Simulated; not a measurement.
# Hf (P6/mmm): relaxation of cell and ions, by script

Wanted for Hf (P6/mmm): a relaxation of cell and ions.

All numbers are computed with an electronic-structure code, driven from Python. Level of theory: DFT LDA, plane waves, PAW.

**1. The structure**

It takes space group P6/mmm (No. 191, hexagonal). The conventional cell has a = 4.962 Å, b = 4.962 Å, c = 3.086 Å, α = 90.00°, β = 90.00°, γ = 120.00°. Around Hf (site symmetry -6m2) lie 11 Hf at 2.87 to 3.25 Å. Hf (site symmetry 6/mmm) is surrounded by 14 Hf at 3.09 to 3.25 Å.

No structure file is read: the coordinates are typed or built in the script.

**2. Script**

Input file hf_vcrelax.py:

```python
from dataclasses import dataclass
import json
import warnings

import dft as az
from ase import Atoms
from ase.data import atomic_numbers
from ase.io import write
from ase.neighborlist import neighbor_list
import numpy as np
import spglib


@dataclass(frozen=True)
class RunConfig:
    functional: str = "LDA"
    ecut: int = 470
    kmesh: tuple[int, ...] = (7, 7, 9)
    occupations: str = "fermi_dirac"
    sigma: float = 0.01


settings = RunConfig()

def edges_and_angles(cell):
    cell = np.asarray(cell)
    a, b, c = np.linalg.norm(cell, axis=1)
    cosines = cell[1] @ cell[2] / (b * c), cell[0] @ cell[2] / (a * c), cell[0] @ cell[1] / (a * b)
    return (a, b, c, *np.degrees(np.arccos(cosines)))

warnings.simplefilter("ignore", az.DeckWarning)

xtal = (
    az.Lattice.from_parameters(4.96233, 4.96233, 3.086232, alpha=90.0, beta=90.0, gamma=120.0)
    .atom("Hf", (2 / 3, 1 / 3, 0.5))
    .atom("Hf", (1 / 3, 2 / 3, 0.5))
    .atom("Hf", (0.0, 0.0, 0.0))
)

model = (
    xtal.calculation()
    .functional(settings.functional)
    .basis(settings.ecut)
    .accuracy("low")
    .kpoints(*settings.kmesh, center="gamma")
    .occupations(settings.occupations, width=settings.sigma)
    .scf(self_checks="low")
    .relax(max_steps=100, max_displacement=0.05, pressure=10)
)
out = model.run(events_out="stream.ndjson")
with open("stream.ndjson") as stream:
    events = [json.loads(line) for line in stream]
steps = [e["data"] for e in events if e["event"] == "relax_step"]
summary = out.report
for s in steps:
    flag = "" if s["accepted"] else "  (rejected)"
    print("step %2d  E = %.5f eV  largest force component = %.4f eV/A%s" % (s["step"], s["lagrangian_ev"], s["allowed_force_max_ev_ang"], flag))

first, last = steps[0], steps[-1]
symbols = [site.symbol for site in out.lattice.sites]
print(f"energy gained {first['lagrangian_ev'] - last['lagrangian_ev']:.4f} eV in {len(steps) - 1} steps")
for label, vectors in (("before", first["cell_ang"]), ("after", out.lattice.cell_ang)):
    print(label, "a b c (A) {:.4f} {:.4f} {:.4f}  angles {:.2f} {:.2f} {:.2f}".format(*edges_and_angles(vectors)), f" V = {abs(np.linalg.det(vectors)):.3f} A^3")
print("final stress xx yy zz (GPa, compression positive):", np.round(np.diag(summary["stress_gpa"]), 3) + 0.0)

final = Atoms(symbols, positions=last["positions_ang"], cell=out.lattice.cell_ang, pbc=True)
i, j, d = neighbor_list("ijd", final, 4.5)
print("neighbours within 1.2 times the shortest distance of each atom (A)")
for atom in range(len(final)):
    near = [m for m in np.argsort(d) if i[m] == atom]
    shell = [m for m in near if d[m] < 1.2 * d[near[0]]]
    print(f"{symbols[atom]}{atom} ({len(shell)}):", ", ".join(f"{symbols[j[m]]} {d[m]:.3f}" for m in shell))

print("atom   start x y z (A)              end x y z (A)")
for symbol, a, b in zip(symbols, first["positions_ang"], last["positions_ang"]):
    print(f"{symbol:3s}", " ".join(f"{v:8.4f}" for v in a), "  ", " ".join(f"{v:8.4f}" for v in b))

relaxed = Atoms(symbols, positions=[site.position_ang for site in out.lattice.sites], cell=out.lattice.cell_ang, pbc=True)
write("relaxed.cif", relaxed, format="cif")

n_atoms = len(summary["lattice"]["sites"])
print("F =", round(summary["free_energy_ev"], 4), "eV for", n_atoms, "atoms")
print("E(sigma -> 0) =", round(summary["energy_sigma0_ev"], 4), "eV, TS =", round(summary["entropy_ts_ev"], 5), "eV")
print("closed by", summary["closed_by"], "after", summary["n_iterations"], "iterations")

spg_cell = (out.lattice.cell_ang, [s.position_frac for s in out.lattice.sites], [atomic_numbers[s.symbol] for s in out.lattice.sites])
for tolerance in (1e-5, 1e-3, 1e-1):
    print(f"symprec {tolerance:g} A: {spglib.get_spacegroup(spg_cell, symprec=tolerance)}")
print("operations used by the run:", summary["n_symmetry_ops"])
```

**3. Running it**

On the command line:

```bash
> python hf_vcrelax.py
```

The log of the run:

```text
step  1  E = -46430.41769 eV  largest force component = 0.0000 eV/A
step  2  E = -46430.33612 eV  largest force component = 0.0000 eV/A
step  3  E = -46430.37780 eV  largest force component = 0.0000 eV/A
step  4  E = -46430.37167 eV  largest force component = 0.0000 eV/A
step  5  E = -46430.37091 eV  largest force component = 0.0000 eV/A
energy gained -0.0468 eV in 4 steps
before a b c (A) 4.9623 4.9623 3.0862  angles 90.00 90.00 120.00  V = 65.816 A^3
after a b c (A) 4.7410 4.7410 2.9552  angles 90.00 90.00 120.00  V = 57.526 A^3
final stress xx yy zz (GPa, compression positive): [9.976 9.976 9.997]
neighbours within 1.2 times the shortest distance of each atom (A)
Hf0 (11): Hf 2.737, Hf 2.737, Hf 2.737, Hf 2.955, Hf 2.955, Hf 3.111, Hf 3.111, Hf 3.111, Hf 3.111, Hf 3.111, Hf 3.111
Hf1 (11): Hf 2.737, Hf 2.737, Hf 2.737, Hf 2.955, Hf 2.955, Hf 3.111, Hf 3.111, Hf 3.111, Hf 3.111, Hf 3.111, Hf 3.111
Hf2 (14): Hf 2.955, Hf 2.955, Hf 3.111, Hf 3.111, Hf 3.111, Hf 3.111, Hf 3.111, Hf 3.111, Hf 3.111, Hf 3.111, Hf 3.111, Hf 3.111, Hf 3.111, Hf 3.111
atom   start x y z (A)              end x y z (A)
Hf    2.4812   1.4325   1.5431      2.3705   1.3686   1.4776
Hf    0.0000   2.8650   1.5431      0.0000   2.7372   1.4776
Hf    0.0000   0.0000   0.0000     -0.0000   0.0000  -0.0000
F = -46430.3709 eV for 3 atoms
E(sigma -> 0) = -46430.3703 eV, TS = 0.00117 eV
closed by deck_thresholds after 7 iterations
symprec 1e-05 A: P6/mmm (191)
symprec 0.001 A: P6/mmm (191)
symprec 0.1 A: P6/mmm (191)
operations used by the run: 24
```

Run time: 32 s. Hardware: 1 thread of Arm Neoverse V2, shared host; peak memory 0.52 GiB.

File relaxed.cif afterwards:

```cif
data_image0
_chemical_formula_structural       Hf3
_chemical_formula_sum              "Hf3"
_cell_length_a       4.7410217458062585
_cell_length_b       4.7410217458062585
_cell_length_c       2.9552397725816886
_cell_angle_alpha    90.0
_cell_angle_beta     90.0
_cell_angle_gamma    119.99999999999999

_space_group_name_H-M_alt    "P 1"
_space_group_IT_number       1

loop_
  _space_group_symop_operation_xyz
  'x, y, z'

loop_
  _atom_site_type_symbol
  _atom_site_label
  _atom_site_symmetry_multiplicity
  _atom_site_fract_x
  _atom_site_fract_y
  _atom_site_fract_z
  _atom_site_occupancy
  Hf  Hf1       1.0  0.6666666666666666  0.33333333333333326  0.5  1.0000
  Hf  Hf2       1.0  0.33333333333333326  0.6666666666666665  0.5  1.0000
  Hf  Hf3       1.0  0.0  6.224317182499228e-36  0.0  1.0000
```

Lines on the test bed's own set-up are left out of the output.

**4. Size and end state of the run**

From the engine's report, whether the script printed it or not:

```csv
item,value
SCF cycles in all,35
k-points solved,40
plane waves,1349
bands,47
valence electrons,78
free energy (eV),-46430.37091
Fermi level (eV),22.986
"lowest empty less highest filled level on the mesh, by band count (eV)",-0.912
pressure (GPa; positive when compressed),9.98
```

**5. The relaxation, step by step**

The steps of the relaxation:

| step | E - E(step 1) (eV/cell) | largest force component (eV/Å) | pressure (GPa) | volume (Å³) |
| --- | --- | --- | --- | --- |
| 1 | 0.0000 | 0.0000 | -6.69 | 65.82 |
| 2 | 0.0816 | 0.0000 | 11.47 | 57.01 |
| 3 | 0.0399 | 0.0000 | 9.72 | 57.63 |
| 4 | 0.0460 | 0.0000 | 9.99 | 57.53 |
| 5 | 0.0468 | 0.0000 | 9.98 | 57.53 |

Step 1 is the start. Step 5 repeats the geometry before it on a plane-wave basis chosen anew for that cell, so its energy need not be comparable with the rows above.

«Before» is this run's own start.

|  | before | after | change |
| --- | --- | --- | --- |
| a (Å) | 4.962 | 4.741 | -4.5 % |
| b (Å) | 4.962 | 4.741 | -4.5 % |
| c (Å) | 3.086 | 2.955 | -4.2 % |
| volume (Å³/atom) | 21.94 | 19.18 | -12.6 % |
| shortest distance (Å) | 2.865 | 2.737 | -4.5 % |
| space group (0.01 Å) | P6/mmm | P6/mmm | same |

Forces and stress were held to the start's 24 operations: a distortion of lower symmetry was not tested.

Under a set pressure the enthalpy E + pV is minimised, so E itself may rise.

[end of part 1 of 2]
